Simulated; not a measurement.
# In: response to strain

Aim: deform In (zz strain of +2 %) and compute stress, forces and field gradients with LAPW, PAW and all-electron datasets made for the crystal.

Computed with an electronic-structure code (DFT PBE, scalar-relativistic, unless a step's input says otherwise).

## 1. The starting structure

It takes space group R-3m (No. 166, trigonal). Conventional cell: a = 3.339 Å, b = 3.339 Å, c = 24.622 Å, α = 90.00°, β = 90.00°, γ = 120.00°. Around In (site symmetry -3m) lie 12 In at 3.34 to 3.35 Å. In (site symmetry 3m) has 12 In at 3.34 to 3.35 Å as nearest neighbours.

Structure file:

```
CELL_PARAMETERS angstrom
1.66964 0.96397 8.20746
-1.66964 0.96397 8.20746
0.00000 -1.92793 8.20746
ATOMIC_POSITIONS crystal
In 0.00000 0.00000 0.00000
In 0.77801 0.77801 0.77801
In 0.22199 0.22199 0.22199
```

Atoms are numbered in the order of the input: In1, In2, In3.

## 2. The deformed structure

Space group R-3m before, R-3m after.

## 3. Full-potential LAPW

The input, input.yaml:

```yaml
crystal:
  lattice:
    - [1.6696368166, 0.9639652655, 8.371612515]
    - [-1.6696368166, 0.9639652655, 8.371612515]
    - [0.0, -1.927930531, 8.371612515]
  atoms:
    - { symbol: In, position: [0.0, 0.0, 0.0] }
    - { symbol: In, position: [0.77801224, 0.77801224, 0.77801224] }
    - { symbol: In, position: [0.22198776, 0.22198776, 0.22198776] }
kpoints:
  mp_grid: { grid: [14, 14, 14] }
  band_path:
    path:
      - [0.0, 0.0, 0.0]
      - [0.5, 0.5, 0.5]
      - [0.8244941269, 0.1755058731, 0.5]
      - [0.5, -0.1755058731, 0.1755058731]
      - [0.5, 0.0, 0.0]
      - [0.0, 0.0, 0.0]
      - [0.3377529365, -0.3377529365, 0.0]
      - [0.6622470635, 0.0, 0.3377529365]
      - [0.5, 0.0, 0.5]
    npoints: 5
scf:
  occupations: { method: fermi_dirac, width: 0.05 }
hamiltonian:
  xc: pbe
  pseudopotentials: { kind: all_electron, lapw: { basis_error: 0.0005 } }
output:
  forces: true
  stress: true
  eigenvalues: true
```

Started as:

```bash
> dft run input.yaml --threads 1 --pin off --max-ram 6144MiB --backend cpu --events-out ev --progress --plain --runs-dir out
```

Log (excerpt; [...] marks lines left out):

```text
LAPW: plane waves up to 6.889 Å⁻¹, error target 5.0e-4 eV per atom; small_component_spin mean_spin; In in spheres of 1.670 Å, 21 of its electrons in bands, Dirac shells []
[...]
Pseudopotentials: kind: all_electron
Pseudopotential: In, LAPW, valence charge 21, Koelling and Harmon's equation, gaussian nucleus
Functional definition: PBE
[...]
Crystal: 3 atoms, lattice volume = 80.843 Å³
Basis set: ecut = 180.8182752600697 eV, 451 PW (Γ), FFT grids on a1−a3, a2−a3, a3, exchange–correlation at level 2
Bands: 38, of which v1, the nominal top of the filled ones, is band 32 counted from 1 (31 counted from 0)
Symmetry: 12 space group operations
Space group: R-3m (ITA 166), of the structure as read, at distance tolerance 4.3e-5 Å
k-points: 288 of 2744
[...]
SCF iter   1: F=—  HF=-480137.983636 eV  |F-HF|=—  |Δ(HF+E_count)|=         —  Δρ=5.26e-3  dr2=1.63e-2  ethr=2.57e-5  ⟨swp⟩=3.4  Hψ=76892  notcnv=0
[...]
SCF iter   9: F=-480137.905143 eV  HF=-480137.905143 eV  |F-HF|=1.54e-8  |Δ(HF+E_count)|=   8.39e-8  Δρ=3.36e-6  dr2=2.49e-8  ethr=3.24e-10  ⟨swp⟩=2.0  Hψ=33642  notcnv=0
[...]
NSCF: frozen V_eff on 41 k-points
SCF converged after 9 iterations
Free energy (F): -480137.905143 eV
[...]
E sigma→0 (E₀):  -480137.898998 eV
Entropy (-TS):   -0.012290 eV (-4.097 meV/atom)
Fermi energy:    13.068056 eV
[...]
--- Forces (eV/Å), atoms counted from 1 ---
  atom   1  In     0.00000000    -0.00000000     0.00000000
  atom   2  In    -0.00000000    -0.00000000    -0.00973748
  atom   3  In     0.00000000     0.00000000     0.00973748
[...]
--- Stress (GPa, compression-positive) ---
        0.829210      -0.000000      -0.000000
       -0.000000       0.829210      -0.000000
       -0.000000      -0.000000       0.987103
  P = ⅓ Tr σ = 0.8818 GPa (8.818 kbar)
--- Band table (eV; the first three rows and the last of 288) ---
[...]
```

Run time: 2.9 min. Hardware: 1 thread of Arm Neoverse V2, shared host; peak memory 1.2 GiB.

Result: pressure 0.88 GPa; no gap; largest force 0.010 eV/Å.

## 4. PAW with frozen cores

The input, input.yaml:

```yaml
crystal:
  lattice:
    - [1.6696368166, 0.9639652655, 8.371612515]
    - [-1.6696368166, 0.9639652655, 8.371612515]
    - [0.0, -1.927930531, 8.371612515]
  atoms:
    - { symbol: In, position: [0.0, 0.0, 0.0] }
    - { symbol: In, position: [0.77801224, 0.77801224, 0.77801224] }
    - { symbol: In, position: [0.22198776, 0.22198776, 0.22198776] }
kpoints:
  mp_grid: { grid: [14, 14, 14] }
scf:
  occupations: { method: fermi_dirac, width: 0.05 }
hamiltonian:
  xc: pbe
  pseudopotentials: { kind: paw }
output:
  forces: true
  stress: true
  eigenvalues: true
  efg: { contact_densities: true }
```

Started as:

```bash
> dft run input.yaml --threads 1 --pin off --max-ram 6144MiB --backend cpu --events-out ev --progress --plain --runs-dir out
```

Log (excerpt; [...] marks lines left out):

```text
[...]
In: output.efg is read without spin–orbit coupling, which moves field gradients at and beside such atoms by some per cent and up to a factor of two; PAW files take it under magnetization.noncollinear and magnetization.spin_orbit
[...]
Pseudopotentials: kind: paw
Pseudopotential: In, paw, valence charge 13, recommended cutoff 420 eV (normal)
Functional definition: PBE
[...]
Crystal: 3 atoms, lattice volume = 80.843 Å³
Basis set: ecut = 420 eV, 1605 PW (Γ), FFT grids on a1−a3, a2−a3, a3, exchange–correlation on 48×48×120 points (8 copies of the dense FFT grid, shifted against one another)
Bands: 24, of which v1, the nominal top of the filled ones, is band 20 counted from 1 (19 counted from 0)
Symmetry: 12 space group operations
Space group: R-3m (ITA 166), of the structure as read, at distance tolerance 4.3e-5 Å
k-points: 288 of 2744
[...]
  atom   2  In    -0.00000000    -0.00000000    -0.00985897
  atom   3  In     0.00000000     0.00000000     0.00985897
[...]
--- Stress (GPa, compression-positive) ---
        0.827771      -0.000000      -0.000000
       -0.000000       0.827771      -0.000000
       -0.000000      -0.000000       0.985457
  P = ⅓ Tr σ = 0.8803 GPa (8.803 kbar)
--- PAW observables at the nuclei: V_zz in 10²¹ V/m², potentials from the cell's mean, atoms counted from 1 ---
  atom   1  In V_zz =    +0.631637   η = 0.0000   by run symmetry: allowed
            electrostatic potential = -7939.887493 V   contact ρ = 1133083.282895 e/Å³
  atom   2  In V_zz =    -0.022273   η = 0.0000   by run symmetry: allowed
            electrostatic potential = -7939.889938 V   contact ρ = 1133081.577529 e/Å³
  atom   3  In V_zz =    -0.022273   η = 0.0000   by run symmetry: allowed
            electrostatic potential = -7939.889938 V   contact ρ = 1133081.577529 e/Å³
--- Band table (eV; the first three rows and the last of 288) ---
[... band rows left out ...]
[...]
```

It took 27 s on 1 thread of Arm Neoverse V2, shared host; peak memory 0.66 GiB.

This run gives: pressure 0.88 GPa; no gap; largest force 0.010 eV/Å; Vzz In1 0.63 (η = 0.00), In2 -0.02 (η = 0.00) (10²¹ V/m²).

## 5. All-electron PAW on datasets made for the crystal

input.yaml, as its differences from that of step 4:

```diff
@@ -15,3 +15,3 @@
   xc: pbe
-  pseudopotentials: { kind: paw }
+  pseudopotentials: { kind: all_electron, datasets: crystal }
 output:
```

Started as:

```bash
> dft run input.yaml --threads 1 --pin off --max-ram 6144MiB --backend cpu --events-out ev --progress --plain --runs-dir out
```

Log (excerpt; [...] marks lines left out):

```text
[...]
band count auto-derived: 25 (N_el = 39.0; filled up to band 20; 24 by the electrons, moments and atoms)
In: output.efg is read without spin–orbit coupling, which moves field gradients at and beside such atoms by some per cent and up to a factor of two; PAW files take it under magnetization.noncollinear and magnetization.spin_orbit
[...]
Pseudopotentials: kind: all_electron
Pseudopotential: In, paw, valence charge 13, recommended cutoff 240 eV (normal), Koelling and Harmon's equation, gaussian nucleus
Functional definition: PBE
[...]
Crystal: 3 atoms, lattice volume = 80.843 Å³
Basis set: ecut = 240 eV, 699 PW (Γ), FFT grids on a1−a3, a2−a3, a3, exchange–correlation on 36×36×90 points (8 copies of the dense FFT grid, shifted against one another)
Bands: 25, of which v1, the nominal top of the filled ones, is band 20 counted from 1 (19 counted from 0)
[...]
  atom   2  In    -0.00000000    -0.00000000    -0.00982404
  atom   3  In     0.00000000     0.00000000     0.00982404
[...]
--- Stress (GPa, compression-positive) ---
        0.829116      -0.000000      -0.000000
       -0.000000       0.829116      -0.000000
       -0.000000      -0.000000       0.987073
  P = ⅓ Tr σ = 0.8818 GPa (8.818 kbar)
--- PAW observables at the nuclei: V_zz in 10²¹ V/m², potentials from the cell's mean, atoms counted from 1 ---
  atom   1  In V_zz =    +0.636792   η = 0.0000   by run symmetry: allowed
            electrostatic potential = -7939.841760 V   contact ρ = 1133024.354514 e/Å³
  atom   2  In V_zz =    -0.021398   η = 0.0000   by run symmetry: allowed
            electrostatic potential = -7939.844881 V   contact ρ = 1133022.650416 e/Å³
  atom   3  In V_zz =    -0.021398   η = 0.0000   by run symmetry: allowed
            electrostatic potential = -7939.844881 V   contact ρ = 1133022.650416 e/Å³
--- Band table (eV; the first three rows and the last of 288) ---
[... band rows left out ...]
[...]
```

It took 66 s on 1 thread of Arm Neoverse V2, shared host; peak memory 1.2 GiB.

In short: pressure 0.88 GPa; no gap; largest force 0.010 eV/Å; Vzz In1 0.64 (η = 0.00), In2 -0.02 (η = 0.00) (10²¹ V/m²).

## 6. Side by side

Stress (GPa, compression positive):

```tsv
method	xx	yy	zz	yz	xz	xy
LAPW	0.83	0.83	0.99	0.00	0.00	0.00
PAW	0.83	0.83	0.99	0.00	0.00	0.00
crystal datasets	0.83	0.83	0.99	0.00	0.00	0.00
```

Forces (eV/Å):

```tsv
atom	LAPW x	LAPW y	LAPW z	PAW x	PAW y	PAW z	crystal datasets x	crystal datasets y	crystal datasets z
In1	0.000	0.000	0.000	0.000	0.000	0.000	0.000	0.000	0.000
In2	0.000	0.000	-0.010	0.000	0.000	-0.010	0.000	0.000	-0.010
In3	0.000	0.000	0.010	0.000	0.000	0.010	0.000	0.000	0.010
```

| method | pressure (GPa) | largest force (eV/Å) | Vzz In1 (10²¹ V/m²) | Vzz In2 (10²¹ V/m²) | SCF cycles, all passes |
| --- | --- | --- | --- | --- | --- |
| LAPW | 0.88 | 0.010 | – | – | 9 |
| PAW | 0.88 | 0.010 | 0.63 | -0.02 | 7 |
| crystal datasets | 0.88 | 0.010 | 0.64 | -0.02 | 9 |

## 7. Results

| quantity | value |
| --- | --- |
| pressure | LAPW 0.88, PAW 0.88, crystal datasets 0.88 GPa |
| largest shear or deviatoric stress (LAPW) | 0.11 GPa |

In words: The largest part of the stress beyond the pressure is 0.11 GPa in size, in the zz component; the atoms are carried along and not relaxed. No run of the undeformed cell stands beside it, so the pressure holds what the given cell had before the change. PAW: stress within 0.01 GPa of LAPW. Crystal datasets: stress within 0.01 GPa of LAPW.
